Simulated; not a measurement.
# Mn3Zn: trial inputs, part 2 of 2

Aim: change settings of a sound input for Mn3Zn at random, sound and unsound, see how each run ends, and step back from each failure until it runs.

DFT PBE, scalar-relativistic, plane waves, PAW for the reference; the trials change it, as their inputs show. Earlier steps stand in the parts before.

These settings were drawn at random to show what each does; none of the numbers is a converged property of the crystal.

The input of step 2, to which the differences refer:

```yaml
crystal:
  lattice:
    - [-1.75441, 1.75441, 3.821799]
    - [1.75441, -1.75441, 3.821799]
    - [1.75441, 1.75441, -3.821799]
  atoms:
    - { symbol: Mn, position: [0.75, 0.25, 0.5], spin: 4.0 }
    - { symbol: Mn, position: [0.25, 0.75, 0.5], spin: 4.0 }
    - { symbol: Mn, position: [0.5, 0.5, 0.0], spin: 4.0 }
    - { symbol: Zn, position: [0.0, 0.0, 0.0] }
basis:
  ecutwfc: 420
kpoints:
  mp_grid: { grid: [6, 6, 6] }
hamiltonian:
  xc: pbe
scf:
  occupations: { method: gaussian, width: 0.1 }
  lower_state_search: "off"
output:
  forces: true
  stress: true
  eigenvalues: true
  populations: true
magnetization:
  spin_polarized: true
```

## (7) Trial 4

The input, input.yaml:

```yaml
crystal:
  lattice:
    - [-1.75441, 1.75441, 3.821799]
    - [1.75441, -1.75441, 3.821799]
    - [1.75441, 1.75441, -3.821799]
  atoms:
    - { symbol: Mn, position: [1.589, 1.068, 0.997] }
    - { symbol: Mn, position: [1.089, 1.568, 0.997] }
    - { symbol: Mn, position: [1.339, 1.318, 0.497] }
    - { symbol: Zn, position: [0.839, 0.818, 0.497] }
basis:
  ecutwfc: "20 Ha"
kpoints:
  mp_grid: { kspacing: 0.69 }
hamiltonian:
  xc: pbe
scf:
  occupations: { method: gaussian, width: 0.18 }
  max_iter: 56
output:
  forces: true
  stress: true
  eigenvalues: true
magnetization:
  magnetic_field: [0, 0, 5]
```

Command:

```console
$ dft run input.yaml --threads 1 --pin off --max-ram 2048MiB --backend cpu --events-out ev --progress --plain --runs-dir out
```

Output:

```text
Error: inconsistent input (magnetization.spin_polarized): false but per-atom `spin:`, `per_species`, `initial_magnetization`, `magnetic_field`, or `spin_locking` is set
```

It took 0.03 s on 1 thread of Arm Neoverse N1, shared host; peak memory 0.039 GiB.

The program refuses the input.

## (8) Trial 4, with the spin settings set back

The input, input.yaml:

```yaml
crystal:
  lattice:
    - [-1.75441, 1.75441, 3.821799]
    - [1.75441, -1.75441, 3.821799]
    - [1.75441, 1.75441, -3.821799]
  atoms:
    - { symbol: Mn, position: [1.589, 1.068, 0.997], spin: 4.0 }
    - { symbol: Mn, position: [1.089, 1.568, 0.997], spin: 4.0 }
    - { symbol: Mn, position: [1.339, 1.318, 0.497], spin: 4.0 }
    - { symbol: Zn, position: [0.839, 0.818, 0.497] }
basis:
  ecutwfc: "20 Ha"
kpoints:
  mp_grid: { kspacing: 0.69 }
hamiltonian:
  xc: pbe
scf:
  occupations: { method: gaussian, width: 0.18 }
  lower_state_search: "off"
  max_iter: 56
output:
  forces: true
  stress: true
  eigenvalues: true
  populations: true
magnetization:
  spin_polarized: true
```

Command:

```console
$ dft run input.yaml --threads 1 --pin off --max-ram 2048MiB --backend cpu --events-out ev --progress --plain --runs-dir out
```

Output:

```text
Warning: RAYON_NUM_THREADS=1 ignored (pool sized by the plan → 1); use --threads N
Engine: dft, aarch64-unknown-linux-gnu
Pseudopotentials: kind: paw
Pseudopotential: Mn, paw, valence charge 15, recommended cutoff 420 eV (normal), Mn.paw
Pseudopotential: Zn, paw, valence charge 12, recommended cutoff 420 eV (normal), Zn.paw
Functional definition: PBE
  parameter kappa = 0.804
  parameter beta = 0.06672455060314922
  exchange = pbe_x(kappa = kappa, mu = beta*pi^2/3)
  correlation = pbe_c(beta = beta)
Crystal: 4 atoms, lattice volume = 47.053 Å³
Basis set: ecut = 544.22772491976 eV, 1355 PW (Γ), exchange–correlation on 72×72×72 points (8 copies of the dense FFT grid, shifted against one another)
Bands: 42, of which v1, the nominal top of the filled ones, is band 29 counted from 1 (28 counted from 0)
Symmetry: 16 space group operations
Space group: I4/mmm (ITA 139), of the structure as read, at distance tolerance 3.6e-5 Å
Magnetic group: BNS 139.531 (UNI 1191), of the structure as read, at distance tolerance 3.6e-5 Å
k-points: 13 of 64
Non-local potential: Mn, projectors of the file, l = 0: 3, l = 1: 2, l = 2: 3, l = 3: 1
Non-local potential: Zn, projectors of the file, l = 0: 2, l = 1: 2, l = 2: 3, l = 3: 1
PAW form: soft (Blöchl's): semilocal exchange-correlation on the pseudo side does not see the compensation charge
PAW one-centre angular grid: Mn, 590 points (default); XC on 64 Gauss nodes
PAW one-centre angular grid: Zn, 590 points (default); XC on 64 Gauss nodes
Initial density: superposition of atomic densities (chi_scale 0.1, normalization cell)
Starting moments: Σ|m| = 12 μB on 3 of 4 sites
Initial wavefunctions: pseudopotential atomic-orbital guess
Functional: x = pbe(κ = 0.804, μ = 0.2195149727645171), c = pbe(β = 0.06672455060314922)
SCF iter   1: F=—  HF=-15014.632906 eV  |F-HF|=—  |Δ(HF+E_count)|=         —  Δρ=1.04e-1 (↑7.09e-2 ↓1.04e-1)  dr2=6.71e0  dr2_m=1.94e0  M=9.024 μB ∫|m|=9.258 μB  β_m=0.30  ethr=3.10e-3  ⟨swp⟩=6.8  Hψ=3933  notcnv=0  defer=1
preconditioner: auto → Kerker (q_TF=auto, 2.817 Å⁻¹)  [metal: Δε(μ)=0.018 eV  Ē_g=9.303 eV  σ=0.180 eV  W_gap=0.06  n_scr=14 (ndim 8)  ℏωp=31.1 eV  f_vac=0.000  D(μ)=4.87/eV (n_scr^D=68)]
spin=Collinear: Kerker preconditioning applied to the charge; magnetization (m = ρ↑ − ρ↓) channel mixes plain (no charge-response kernel on spin).
SCF iter   2: F=—  HF=-15013.826498 eV  |F-HF|=—  |Δ(HF+E_count)|=   8.06e-1  Δρ=8.01e-2 (↑8.01e-2 ↓7.48e-2)  dr2=9.12e-1  dr2_m=2.45e0  M=8.701 μB ∫|m|=8.987 μB  β_m=0.30  ethr=3.10e-3  ⟨swp⟩=2.5  Hψ=2022  notcnv=0  defer=94
Mixer restart at iter 2: flushing history
spin-set hold released at iteration 2 (the charge has settled, or the pull on large starting moments outlasts its swing): the magnetisation degrees of freedom join the quasi-Newton model from the next iteration; the mixer history was flushed
SCF iter   3: F=—  HF=-15013.974517 eV  |F-HF|=—  |Δ(HF+E_count)|=   1.48e-1  Δρ=7.06e-2 (↑7.06e-2 ↓6.54e-2)  dr2=8.85e-1  dr2_m=1.88e0  M=8.231 μB ∫|m|=8.545 μB  β_m=0.65  ethr=1.60e-3  ⟨swp⟩=2.0  Hψ=1543  notcnv=0  defer=94
SCF iter   4: F=—  HF=-15014.523164 eV  |F-HF|=—  |Δ(HF+E_count)|=   5.49e-1  Δρ=7.12e-2 (↑7.01e-2 ↓7.12e-2)  dr2=5.92e0  dr2_m=9.34e-1  M=7.314 μB ∫|m|=7.635 μB  β_m=0.51  ethr=1.55e-3  ⟨swp⟩=2.5  Hψ=1754  notcnv=0  defer=94
SCF iter   5: F=—  HF=-15014.554316 eV  |F-HF|=—  |Δ(HF+E_count)|=   3.12e-2  Δρ=2.94e-2 (↑2.94e-2 ↓2.46e-2)  dr2=2.89e-1  dr2_m=2.00e-1  M=6.195 μB ∫|m|=6.517 μB  β_m=0.62  ethr=1.55e-3  ⟨swp⟩=2.5  Hψ=2000  notcnv=0  defer=90
SCF iter   6: F=—  HF=-15014.609757 eV  |F-HF|=—  |Δ(HF+E_count)|=   5.54e-2  Δρ=2.34e-2 (↑1.75e-2 ↓2.34e-2)  dr2=2.04e-1  dr2_m=1.47e-1  M=5.036 μB ∫|m|=5.399 μB  β_m=0.75  ethr=5.06e-4  ⟨swp⟩=2.0  Hψ=1985  notcnv=0  defer=91
SCF iter   7: F=—  HF=-15014.711695 eV  |F-HF|=—  |Δ(HF+E_count)|=   1.02e-1  Δρ=1.28e-2 (↑1.28e-2 ↓7.76e-3)  dr2=1.07e-1  dr2_m=2.78e-2  M=3.658 μB ∫|m|=3.933 μB  β_m=0.82  ethr=3.59e-4  ⟨swp⟩=2.0  Hψ=1624  notcnv=0  defer=91
SCF iter   8: F=—  HF=-15014.718970 eV  |F-HF|=—  |Δ(HF+E_count)|=   7.27e-3  Δρ=8.37e-3 (↑6.85e-3 ↓8.37e-3)  dr2=5.69e-2  dr2_m=8.09e-3  M=3.596 μB ∫|m|=3.835 μB  β_m=0.89  ethr=1.88e-4  ⟨swp⟩=2.5  Hψ=2014  notcnv=0  defer=99
SCF iter   9: F=—  HF=-15014.719828 eV  |F-HF|=—  |Δ(HF+E_count)|=   8.58e-4  Δρ=9.78e-3 (↑9.78e-3 ↓4.21e-3)  dr2=2.06e-2  dr2_m=1.71e-2  M=3.654 μB ∫|m|=3.894 μB  β_m=0.86  ethr=9.99e-5  ⟨swp⟩=2.4  Hψ=1909  notcnv=0  defer=99
[... 7 lines left out ...]
SCF iter  17: F=—  HF=-15014.735663 eV  |F-HF|=—  |Δ(HF+E_count)|=   4.73e-6  Δρ=2.01e-4 (↑2.01e-4 ↓1.82e-4)  dr2=4.42e-5  dr2_m=6.38e-6  M=3.244 μB ∫|m|=3.452 μB  β_m=0.93  ethr=4.27e-7  ⟨swp⟩=2.0  Hψ=1365  notcnv=0  defer=96
SCF iter  18: F=—  HF=-15014.735666 eV  |F-HF|=—  |Δ(HF+E_count)|=   3.22e-6  Δρ=1.82e-4 (↑1.82e-4 ↓9.62e-5)  dr2=3.72e-5  dr2_m=1.40e-6  M=3.241 μB ∫|m|=3.448 μB  β_m=0.93  ethr=7.75e-8  ⟨swp⟩=2.1  Hψ=1344  notcnv=0  defer=96
SCF iter  19: F=—  HF=-15014.735664 eV  |F-HF|=—  |Δ(HF+E_count)|=   1.46e-6  Δρ=7.32e-5 (↑7.32e-5 ↓4.70e-5)  dr2=7.12e-6  dr2_m=2.92e-7  M=3.240 μB ∫|m|=3.447 μB  β_m=0.96  ethr=6.53e-8  ⟨swp⟩=1.2  Hψ=1013  notcnv=0  defer=96
iter 20 met the thresholds in force, and the SCF goes on: an eigenvalue changes by 0.92 meV, over its tolerance of 0.50 meV (output.eigenvalues, Limitations)
SCF iter  20: F=-15014.735664 eV  HF=-15014.735664 eV  |F-HF|=8.43e-9  |Δ(HF+E_count)|=   1.40e-7  Δρ=7.68e-6 (↑5.11e-6 ↓7.68e-6)  dr2=2.72e-8  dr2_m=4.20e-9  M=3.239 μB ∫|m|=3.447 μB  β_m=0.94  ethr=1.75e-10  ⟨swp⟩=9.6  Hψ=5566  notcnv=0
iter 21 met the thresholds in force, and the SCF goes on: an eigenvalue changes by 1.25 meV, over its tolerance of 0.50 meV (output.eigenvalues, Limitations)
SCF iter  21: F=-15014.735664 eV  HF=-15014.735664 eV  |F-HF|=5.53e-8  |Δ(HF+E_count)|=   2.21e-8  Δρ=7.28e-6 (↑7.28e-6 ↓3.83e-6)  dr2=5.74e-8  dr2_m=3.31e-9  M=3.240 μB ∫|m|=3.447 μB  β_m=1.00  ethr=4.77e-11  ⟨swp⟩=3.0  Hψ=3460  notcnv=0
Mixer restart at iter 21: flushing history
SCF iter  22: F=-15014.735641 eV  HF=-15014.735665 eV  |F-HF|=2.47e-5  |Δ(HF+E_count)|=   1.03e-6  Δρ=1.19e-4 (↑1.19e-4 ↓9.29e-5)  dr2=2.59e-5  dr2_m=1.12e-7  M=3.240 μB ∫|m|=3.447 μB  β_m=1.00  ethr=4.77e-11  ⟨swp⟩=2.7  Hψ=1787  notcnv=0  κ⁻¹=1.0e0(r=1)
SCF iter  23: F=-15014.735664 eV  HF=-15014.735664 eV  |F-HF|=4.83e-8  |Δ(HF+E_count)|=   1.03e-6  Δρ=6.87e-6 (↑6.87e-6 ↓5.48e-6)  dr2=5.50e-8  dr2_m=3.05e-10  M=3.240 μB ∫|m|=3.447 μB  ethr=4.77e-11  ⟨swp⟩=2.0  Hψ=3745  notcnv=0
SCF 1 converged in 23 iterations: F = -15014.735664 eV  dr2 = 5.50e-8
SCF converged after 23 iterations
an eigenvalue changed by more than its tolerance at an iteration that met the thresholds in force, so the SCF went on 2 times, its first undamped step at iteration 21: the last check found none over its tolerance
Magnetization: 3.2395 μB (30.1198 up, 26.8802 down)
Absolute magnetization: 3.4473 μB (∫|ρ↑−ρ↓|, with the PAW one-centre terms)
Spin contamination: 0.0743 ħ² per cell (⟨S²⟩ above its minimum at these occupations)
Per-site moments (μB) at R_I (Å): [(0.7697128837031877, 1.02345804658473), (0.7697128837031878, 1.02345804658473), (1.6846002912082674, 1.0234580465847296), (-0.01714136896041401, 1.0234580465847296)]
Free energy (F): -15014.735664 eV
Harris-Foulkes:  -15014.735664 eV  (|F-HF|=4.83e-8)
Internal energy: -15014.676631 eV  (E = F + TS)
E sigma→0 (E₀):  -15014.706147 eV
Entropy (-TS):   -0.059034 eV (-14.758 meV/atom)
Fermi energy:    17.352781 eV
--- Per-component energies (eV) ---
  E_band       = -468.386555
  E_kinetic    = 1053.496736
  E_local      = -6398.225227  (includes V_loc(G=0)·N_el)
  E_nonlocal   = 1326.000106
  E_hartree    = 2660.619452
  E_xc         = -483.840027
  E_vxc        = -496.036554  (∫ρ·V_xc dr)
  E_paw        = -5716.594444  (= ΣΔE_a)
  E_vpaw       = -1274.877107  (= ΣTr[D̂ρ^β])
  E_aug_tail   = 0.000040  (compensation charges beyond the density's cutoff)
  E_ewald      = -7456.133267
  E_smearing   = -0.059034  (= −TS)
  E_closure    = 0.000000  (closes the sum)
  Σ components = -15014.735664   (vs F -15014.735664, Δ=0.00e0)
--- Forces (eV/Å), atoms counted from 1 ---
  atom   1  Mn     0.00000000     0.00000000     0.00000000
  atom   2  Mn     0.00000000    -0.00000000     0.00000000
  atom   3  Mn    -0.00000000     0.00000000     0.00000000
  atom   4  Zn    -0.00000000     0.00000000     0.00000000
  max |Σ_I F_I| component: 6.94e-18 eV/Å
--- Stress (GPa, compression-positive) ---
       -2.162535      -0.000000       0.000000
       -0.000000      -2.162535       0.000000
        0.000000      -0.000000      -1.540891
  P = ⅓ Tr σ = -1.9553 GPa (-19.553 kbar)
--- Band table (eV; the first three rows and the last of 26) ---
  k-point 0 ↑: bands = ["-62.4833", "-62.1868", "-62.0927", "-31.3032", "-31.3032", "-31.1908", "-31.0893", "-31.0893", "-30.8042", "-30.7824", "-30.7392", "-30.7392", "8.1629", "10.0267", "10.0429", "10.0928", "10.3304", "10.3304", "13.4521", "13.7015", "14.5748", "14.9285", "14.9285", "15.5337", "15.7985", "15.7985", "16.6958", "16.7376", "17.2601", "17.9643", "17.9643", "17.9698", "18.1211", "19.2080", "24.3385", "24.3385", "24.9794", "25.3703", "25.3703", "27.0199", "27.0222", "27.9768"]
  k-point 1 ↑: bands = ["-62.4798", "-62.1647", "-62.1173", "-31.3239", "-31.3067", "-31.2209", "-31.0424", "-30.9401", "-30.9011", "-30.8058", "-30.8023", "-30.7242", "9.6632", "10.1728", "10.1945", "10.3090", "10.3305", "10.3349", "13.3943", "14.3480", "14.3830", "15.0646", "15.2482", "15.2638", "15.5293", "15.6572", "15.8742", "16.6676", "16.7942", "16.9977", "17.2922", "17.6028", "18.5191", "20.6265", "21.1427", "22.2600", "22.7186", "24.5048", "24.9100", "26.3267", "32.0170", "32.5310"]
  k-point 2 ↑: bands = ["-62.4767", "-62.1420", "-62.1419", "-31.3448", "-31.3066", "-31.2537", "-31.1399", "-30.9713", "-30.8435", "-30.8062", "-30.7099", "-30.7098", "9.9650", "10.0204", "10.2678", "10.3440", "10.5618", "11.8640", "13.4233", "14.3178", "14.3709", "14.5851", "15.2401", "15.6818", "15.8413", "16.1877", "16.2833", "16.7254", "16.7929", "17.0655", "17.2265", "17.6535", "18.0218", "18.1442", "18.4797", "20.1250", "22.7535", "24.2950", "27.7308", "27.8308", "27.9693", "29.4989"]
  k-point 12 ↓: bands = ["-61.3061", "-61.2035", "-60.5894", "-30.2160", "-30.2160", "-30.0728", "-29.9789", "-29.8476", "-29.8476", "-29.3750", "-29.3750", "-29.3655", "9.8236", "9.9147", "10.2325", "10.2325", "10.2382", "10.7233", "11.4584", "14.1259", "15.0188", "15.4107", "15.4107", "15.8182", "16.6446", "18.0236", "18.0236", "18.2963", "18.9567", "19.1339", "19.1339", "19.2284", "19.4809", "19.7000", "20.0050", "20.0050", "27.4171", "28.1216", "29.2266", "30.5202", "30.5202", "31.3937"]
--- Löwdin populations: 4 sites ---
  site symbol       q [e]    m [muB]
     0     Mn     15.0149     0.7934
     1     Mn     15.0149     0.7934
     2     Mn     14.9694     1.7780
     3     Zn     11.0048    -0.0136
  spilling = 0.017475 (of n_electrons = 57.000000)
```

Run time: 27 s. Hardware: 1 thread of Arm Neoverse N1, shared host; peak memory 0.43 GiB.

The run converges in 23 SCF iterations on 13 irreducible k-points: energy 6.76 meV per atom below the reference, pressure -1.96 GPa, no gap on the mesh, cell moment 3.24 μB.

## (9) Results

This closing draws on all 2 parts.

```
trial                                                                                keys drawn  first outcome                    set back  last run, energy against the reference (per atom)  its CPU time
    1                                    the SCF limits, the k-points, the potentials, the task      converged                        none                                                n/a          25 s
    2                   the wavefunction cutoff, the density cutoff, the grid and accuracy keys      converged                        none                                            954 meV          18 s
    3                                                                the charge, an unknown key        refused  an unknown key, the charge                                                n/a         0.1 s
    4  the structure, the wavefunction cutoff, the k-points, the occupations, the spin settings        refused           the spin settings                                          -6.76 meV          27 s
```

Of the 4 drawn inputs in this table 2 converged at once. Energies (at zero smearing) are compared only where functional, U, dispersion, potentials, charge, fields and number of atoms are the reference's. These settings were drawn at random to show what each does; none of the numbers is a converged property of the crystal.
